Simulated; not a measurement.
# CO on a Ti(111) slab cut from the Im-3m phase: a line through an energy map, part 2 of 2

One line of a two-coordinate grid on CO on a Ti(111) slab cut from the Im-3m phase (6 atoms of substrate and one adsorbate in a 1 × 1 cell): distance C7-O8 is varied, at height of the CO axis above the plane of Ti6 = 1.44 Å.

DFT PBE, scalar-relativistic, plane waves, PAW.

## 7. Grid point (1.776 Å, 1.44 Å)

input.yaml reads:

```yaml
crystal:
  lattice:
    - [4.6037402164, 0.0, 0.0]
    - [-2.3018701082, 3.9869559799, 0.0]
    - [0.0, 0.0, 22.4968206792]
  atoms:
    - { symbol: Ti, position: [0.6666666667, 0.3333333333, 0.1778029019] }
    - { symbol: Ti, position: [0.3333333333, 0.6666666667, 0.2195747837] }
    - { symbol: Ti, position: [0.0, 0.0, 0.2613466656] }
    - { symbol: Ti, position: [0.6666666667, 0.3333333333, 0.2980472718] }
    - { symbol: Ti, position: [0.3333333333, 0.6666666667, 0.3304570052] }
    - { symbol: Ti, position: [0.0, 0.0, 0.3776898434] }
    - { symbol: C, position: [0.3886368442, 0.7772736884, 0.4416988881] }
    - { symbol: O, position: [0.6113631558, 1.2227263116, 0.4416988881] }
basis:
  ecutwfc: 420
kpoints:
  mp_grid: { grid: [6, 6, 1] }
hamiltonian:
  xc: pbe
  pseudopotentials: { kind: paw, paw: { folder: soft_1 } }
scf:
  occupations: { method: gaussian, width: 0.1 }
output:
  forces: true
  eigenvalues: true
  write_density: true
  write_potential: true
  elf: true
  volumetric_format: npy
efield:
  axis: 3
  dipole_correction: true
  ramp_width: 0.04
```

Command:

```bash
$ dft run input.yaml --threads 1 --pin off --max-ram 3072MiB --backend cpu --events-out ev --progress --plain --runs-dir out
```

The log of the run, cut to the lines that bear on the results:

```text
[...]
WARN: The output density's exchange-correlation potential varies sharply where the density is thin. Do not read a vacuum level from v_tot or v_xc, or from such a field of the output density. On a cell that repeats whose density bears no net charge and no dipole along the vacuum's axis use [...]
SCF converged after 15 iterations
Free energy (F): -15806.150847 eV
[...]
E sigma→0 (E₀):  -15806.116041 eV
Entropy (-TS):   -0.069611 eV (-8.701 meV/atom)
Fermi energy:    0.193289 eV
Dipole field:    D = -0.132221 V/Å  (p = -0.301725 e·Å, saw-weighted, corrected)
Work function:   Φ+ = 6.3635 eV   Φ− = 3.3889 eV
Levels:          The Fermi level and band energies are counted from a zero that moves with the ramp; work functions are not
[...]
--- Forces (eV/Å), atoms counted from 1 ---
  atom   1  Ti     0.00000000     0.05600836     0.11628020
  atom   2  Ti     0.00000000    -0.08494271     0.49081531
  atom   3  Ti     0.00000000     0.01303731    -0.64039976
  atom   4  Ti     0.00000000     0.03828170    -0.29140417
  atom   5  Ti     0.00000000     0.27712664     1.67518817
  atom   6  Ti     0.00000000     0.26000174     2.62571472
  atom   7  C      0.00000000     4.93331817    -2.45421388
  atom   8  O      0.00000000    -5.49281060    -1.52197687
[...]
--- Band table (eV; the first three rows and the last of 13) ---
[...]
```

It took 61 s on 1 thread of Arm Neoverse V1, shared host; peak memory 0.59 GiB.

Read from this run: work function 6.36 eV (top face), 3.39 eV (bottom face); dipole along +c -0.302 e·Å per cell.

The maps below are laid out on this run's own conventional cell (a, b, c = 7.974, 4.604, 22.497 Å).

Density in a lattice plane of the grid's cell (edges 7.97 and 22.50 Å, at 0.000 of the third edge), which holds Ti and C and O.

Ten even steps from ' ' (0.00 e/Å³) to '@' (10.20 e/Å³):
```
                
                
                
                
                
                
                
                
                
                
      ..  **    
++              
--  ..==        
      ..  %%::  
@@    ..        
    ..==  --    
          ::    
                
                
                
```
Columns run along the first of these edges and rows up along the second, over one cell in 8 and 20 even steps from the bottom left corner. Atoms in the plane (fractional): Ti at (0.67, 0.18), Ti at (0.33, 0.22), Ti at (0.00, 0.26), Ti at (0.67, 0.30), Ti at (0.33, 0.33), Ti at (0.00, 0.38), C at (0.39, 0.44), O at (0.61, 0.44).

ELF in the same plane.

Ten even steps from '0' (0.00) to '9' (0.77):
```
00000000
00000000
00000000
00000000
00000000
00000000
00000000
00000000
00000000
00591400
00948750
90392810
72591012
33253974
81255131
14592845
56442844
12332001
00000000
00000000
```
Columns run along the first of these edges and rows up along the second, over one cell in 8 and 20 even steps from the bottom left corner. Atoms in the plane (fractional): Ti at (0.67, 0.18), Ti at (0.33, 0.22), Ti at (0.00, 0.26), Ti at (0.67, 0.30), Ti at (0.33, 0.33), Ti at (0.00, 0.38), C at (0.39, 0.44), O at (0.61, 0.44).

Both are smooth fields of the valence electrons: close to the nuclei they are not physical.

Maxima of ELF outside the ion cores: 0.93 beside C, off the lines to its neighbours, 0.9 Å from C; 0.86 beside O, off the lines to its neighbours, 0.6 Å from O; 0.73 on the Ti–Ti line, 1.7 Å from Ti.

## 8. Point (2.077 Å, 1.44 Å)

Changes to input.yaml since step 7:

```diff
@@ -12,4 +12,4 @@
     - { symbol: Ti, position: [0.0, 0.0, 0.3776898434] }
-    - { symbol: C, position: [0.3886368442, 0.7772736884, 0.4416988881] }
-    - { symbol: O, position: [0.6113631558, 1.2227263116, 0.4416988881] }
+    - { symbol: C, position: [0.3697627958, 0.7395255916, 0.4416988881] }
+    - { symbol: O, position: [0.6302372042, 1.2604744084, 0.4416988881] }
 basis:
@@ -26,6 +26,2 @@
   eigenvalues: true
-  write_density: true
-  write_potential: true
-  elf: true
-  volumetric_format: npy
 efield:
```

Command:

```bash
$ dft run input.yaml --threads 1 --pin off --max-ram 3072MiB --backend cpu --events-out ev --progress --plain --runs-dir out
```

The log of the run, cut to the lines that bear on the results:

```text
[...]
SCF converged after 14 iterations
Free energy (F): -15804.882688 eV
[...]
E sigma→0 (E₀):  -15804.848737 eV
Entropy (-TS):   -0.067902 eV (-8.488 meV/atom)
Fermi energy:    0.013482 eV
Dipole field:    D = -0.152368 V/Å  (p = -0.347701 e·Å, saw-weighted, corrected)
Work function:   Φ+ = 6.8163 eV   Φ− = 3.3884 eV
Levels:          The Fermi level and band energies are counted from a zero that moves with the ramp; work functions are not
[...]
--- Forces (eV/Å), atoms counted from 1 ---
  atom   1  Ti     0.00000000     0.04182570     0.07551111
  atom   2  Ti     0.00000000    -0.06309485     0.55287914
  atom   3  Ti     0.00000000     0.00894864    -0.69692219
  atom   4  Ti     0.00000000    -0.01079569    -0.11082585
  atom   5  Ti     0.00000000     0.26485704     1.83909412
  atom   6  Ti     0.00000000     0.24279865     3.04463198
  atom   7  C      0.00000000     3.03427229    -2.63420775
  atom   8  O      0.00000000    -3.51878937    -2.07007615
[...]
--- Band table (eV; the first three rows and the last of 13) ---
[...]
```

Run time: 43 s. Hardware: 1 thread of Arm Neoverse V1, shared host; peak memory 0.59 GiB.

From the log: work function 6.82 eV (top face), 3.39 eV (bottom face); dipole along +c -0.348 e·Å per cell.

## 9. The run at (2.407 Å, 1.44 Å)

Changes to input.yaml since step 8:

```diff
@@ -12,4 +12,4 @@
     - { symbol: Ti, position: [0.0, 0.0, 0.3776898434] }
-    - { symbol: C, position: [0.3697627958, 0.7395255916, 0.4416988881] }
-    - { symbol: O, position: [0.6302372042, 1.2604744084, 0.4416988881] }
+    - { symbol: C, position: [0.3490703175, 0.6981406351, 0.4416988881] }
+    - { symbol: O, position: [0.6509296825, 1.3018593649, 0.4416988881] }
 basis:
```

Command:

```bash
$ dft run input.yaml --threads 1 --pin off --max-ram 3072MiB --backend cpu --events-out ev --progress --plain --runs-dir out
```

The log of the run, cut to the lines that bear on the results:

```text
Warning: RAYON_NUM_THREADS=1 ignored (pool sized by the plan → 1); use --threads N
[...]
[... 5 set-up lines as earlier in the session ...]
[...]
Crystal: 8 atoms, lattice volume = 412.927 Å³
Basis set: ecut = 420 eV, 8133 PW (Γ), exchange–correlation on 64×64×320 points (8 copies of the dense FFT grid, shifted against one another)
Bands: 50, of which v1, the nominal top of the filled ones, is band 41 counted from 1 (40 counted from 0)
[... 2 set-up lines as earlier in the session ...]
k-points: 13 of 36 (time reversal used)
[...]
SCF converged after 15 iterations
Free energy (F): -15804.098873 eV
[...]
E sigma→0 (E₀):  -15804.058658 eV
Entropy (-TS):   -0.080430 eV (-10.054 meV/atom)
Fermi energy:    -0.064261 eV
Dipole field:    D = -0.160745 V/Å  (p = -0.366818 e·Å, saw-weighted, corrected)
Work function:   Φ+ = 7.0135 eV   Φ− = 3.3972 eV
Levels:          The Fermi level and band energies are counted from a zero that moves with the ramp; work functions are not
[...]
--- Forces (eV/Å), atoms counted from 1 ---
  atom   1  Ti     0.00000000     0.02274447     0.04397023
  atom   2  Ti     0.00000000    -0.02160823     0.57822952
  atom   3  Ti     0.00000000     0.01401522    -0.71763254
  atom   4  Ti     0.00000000    -0.02744482     0.02589619
  atom   5  Ti     0.00000000     0.13102035     1.86173257
  atom   6  Ti     0.00000000     0.13014861     3.07086422
  atom   7  C      0.00000000     1.38336559    -2.64218261
  atom   8  O      0.00000000    -1.63224363    -2.22085025
[...]
--- Band table (eV; the first three rows and the last of 13) ---
[...]
```

Wall time 46 s (1 thread of Arm Neoverse V1, shared host); peak memory 0.58 GiB.

This gives work function 7.01 eV (top face), 3.40 eV (bottom face); dipole along +c -0.367 e·Å per cell.

## 10. Grid point (2.760 Å, 1.44 Å)

Changes to input.yaml since step 9:

```diff
@@ -12,4 +12,4 @@
     - { symbol: Ti, position: [0.0, 0.0, 0.3776898434] }
-    - { symbol: C, position: [0.3490703175, 0.6981406351, 0.4416988881] }
-    - { symbol: O, position: [0.6509296825, 1.3018593649, 0.4416988881] }
+    - { symbol: C, position: [0.3269356362, 0.6538712725, 0.4416988881] }
+    - { symbol: O, position: [0.6730643638, 1.3461287275, 0.4416988881] }
 basis:
```

Command:

```bash
$ dft run input.yaml --threads 1 --pin off --max-ram 3072MiB --backend cpu --events-out ev --progress --plain --runs-dir out
```

The log of the run, cut to the lines that bear on the results:

```text
[...]
SCF converged after 16 iterations
Free energy (F): -15803.931212 eV
[...]
E sigma→0 (E₀):  -15803.883946 eV
Entropy (-TS):   -0.094531 eV (-11.816 meV/atom)
Fermi energy:    -0.075037 eV
Dipole field:    D = -0.161514 V/Å  (p = -0.368571 e·Å, saw-weighted, corrected)
Work function:   Φ+ = 7.0382 eV   Φ− = 3.4046 eV
Levels:          The Fermi level and band energies are counted from a zero that moves with the ramp; work functions are not
[...]
--- Forces (eV/Å), atoms counted from 1 ---
  atom   1  Ti     0.00000000    -0.01111246     0.03448064
  atom   2  Ti     0.00000000     0.00237326     0.57491274
  atom   3  Ti     0.00000000    -0.00924774    -0.72800106
  atom   4  Ti     0.00000000     0.02146504     0.08234810
  atom   5  Ti     0.00000000    -0.05524262     1.83667760
  atom   6  Ti     0.00000000    -0.04259493     3.00114390
  atom   7  C      0.00000000    -0.53203249    -2.60951456
  atom   8  O      0.00000000     0.62639242    -2.19200194
[...]
--- Band table (eV; the first three rows and the last of 13) ---
[...]
```

It took 49 s on 1 thread of Arm Neoverse V1, shared host; peak memory 0.58 GiB.

Read from this run: work function 7.04 eV (top face), 3.40 eV (bottom face); dipole along +c -0.369 e·Å per cell.

## 11. The line in numbers

What follows sums up all 2 parts.

| distance C7-O8 (Å) | step | energy (eV) | slope (eV per Å) | work function of the top face (eV) | dipole moment (e·Å) |
| --- | --- | --- | --- | --- | --- |
| 1.040 | 3 | 1.15 | −20.2 | 3.03 | 0.04 |
| 1.140 | 4 | 0.00 | −4.7 | 3.67 | −0.02 |
| 1.284 | – | 0.09 | 4.3 | 4.56 | −0.12 |
| 1.508 | 5 | 1.48 | 6.8 | 5.61 | −0.22 |
| 1.776 | 7 | 3.11 | 5.2 | 6.36 | −0.30 |
| 2.077 | 8 | 4.37 | 3.3 | 6.82 | −0.35 |
| 2.407 | 9 | 5.16 | 1.5 | 7.01 | −0.37 |
| 2.760 | 10 | 5.33 | −0.6 | 7.04 | −0.37 |

Energies count from the lowest point of the line. Rows without a step come from runs not printed here or follow by symmetry. Slopes come from the forces (and the stress, where the cell changes), not from differences of energies.

```csv
run,outcome
"step 6, run with ecutwfc 550 eV, mp_grid.grid [3, 3, 1] (against step 5)",-1.1 meV/atom; the largest force goes from 7.02 to 7.09 eV/Å
```

What this shows: The lowest point computed on the line is at 1.140 Å. Energies and slopes round the minimum, fitted together, put the minimum at 1.1956 Å, with a curvature of about 68 eV per Å². The highest point computed, at 2.760 Å, lies 5.33 eV above the lowest. This is one cut through a surface in two coordinates; the map's lowest point lies off it. The runs have no spin polarisation; an open-shell atom or a torn bond's fragment regains its moment more than about 2.3 Å from its partners, so points where that holds lie too high, by up to some tenths of an eV; an intact closed-shell molecule is not affected. The final runs have no spin polarisation, so a magnetic state may lie lower. Where forces pass 15 eV/Å atoms stand far too close, the PAW spheres overlap strongly and those numbers are rough.
